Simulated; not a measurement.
# KNb2W2: from a guess to a relaxed structure, part 4 of 4

Where does this trial cell of KNb2W2 go when cell and atoms are let free?

DFT PBE, scalar-relativistic, plane waves, PAW.

## Step 6: Changing settings: hubbard.sites [{species: Nb, l: d, u_eff: 8.0}], hubbard.double_counting fll

Contents of input.yaml:

```yaml
crystal:
  lattice:
    - [4.1518076678, 0.0, 0.0]
    - [0.0, 4.1518076678, 0.0]
    - [0.0, 0.0, 6.9272343439]
  atoms:
    - { symbol: K, position: [0.0, 0.0, 0.0] }
    - { symbol: Nb, position: [0.5, 0.5, 0.7321117653] }
    - { symbol: Nb, position: [0.5, 0.5, 0.2678882347] }
    - { symbol: W, position: [0.5, 0.0, 0.5] }
    - { symbol: W, position: [0.0, 0.5, 0.5] }
basis:
  ecutwfc: 420
kpoints:
  mp_grid: { grid: [10, 10, 6] }
hamiltonian:
  xc: pbe
  hubbard: { sites: [{ species: Nb, l: d, u_eff: 8.0 }], double_counting: fll }
scf:
  occupations: { method: gaussian, width: 0.1 }
output:
  forces: true
  eigenvalues: true
  stress: true
```

Started as:

```bash
$ dft run input.yaml --threads 1 --pin off --max-ram 2560MiB --backend cpu --events-out ev --progress --plain --runs-dir out
```

What it wrote, shortened:

```text
Warning: RAYON_NUM_THREADS=1 ignored (pool sized by the plan → 1); use --threads N
K: projections on atomic orbitals take those of the free atom [Ne] 3s2 3p6 4s1, of charge +0.00 (hamiltonian.pseudopotentials.projection_atoms); the dataset's partial waves leave at most 2.3e-7 of an orbital's norm unspanned inside its sphere
[...]
  atom   2  Nb     0.00000000     0.00000000     3.53950612
  atom   3  Nb     0.00000000     0.00000000    -3.53950612
  atom   4  W      0.00000000     0.00000000     0.00000000
  atom   5  W      0.00000000    -0.00000000     0.00000000
[...]
--- Stress (GPa, compression-positive) ---
        3.371837       0.000000       0.000000
        0.000000       3.371837       0.000000
        0.000000       0.000000      17.113568
  P = ⅓ Tr σ = 7.9524 GPa (79.524 kbar)
--- Band table (eV; the first three rows and the last of 84) ---
[...]
Occupation matrices written to <dir>
```

It took 36 s on 1 thread of Intel Xeon 6975P-C (Granite Rapids), shared host; peak memory 0.9 GiB.

```csv
run,ending,energy change,pressure (GPa),gap (eV),force (eV/Å),cycles,time
step 5,converged,0,0.0,0.00,0.00,-,1.7 min
variant,converged,+3.67 eV/atom (U changed: no physical gain or loss),8.0,0.00,3.54,19,36 s
```

Changing the Hubbard U moves the energy by +3.67 eV/atom, and the pressure goes from 0.0 to 8.0 GPa and the largest force goes from 0.00 to 3.54 eV/Å. The U term adds an energy of its own, so the shift says nothing about which run is better.

## Step 7: Results

This closing draws on all 4 parts. Changes of volume or cell count from the first structure of part 1.

| quantity | value |
| --- | --- |
| symmetry at the end (tolerance 0.05 Å) | space group P4/mmm (No. 123) |
| conventional cell | a = 4.152 Å, b = 4.152 Å, c = 6.927 Å, α = 90.00°, β = 90.00°, γ = 90.00° |
| volume | 23.88 Å³/atom |
| energy over the elements | +1.15 eV/atom |
| gap on the mesh | none (metal) |

In words: The space group P4/mmm (No. 123) is kept, and the volume per atom grows by 19.5 % from the first guess. With a positive formation energy it can't be a ground state. No finished test with a distortion of lower symmetry is shown, so the end may be a saddle point. The runs treat W without spin-orbit coupling. Other magnetic orders were not searched.
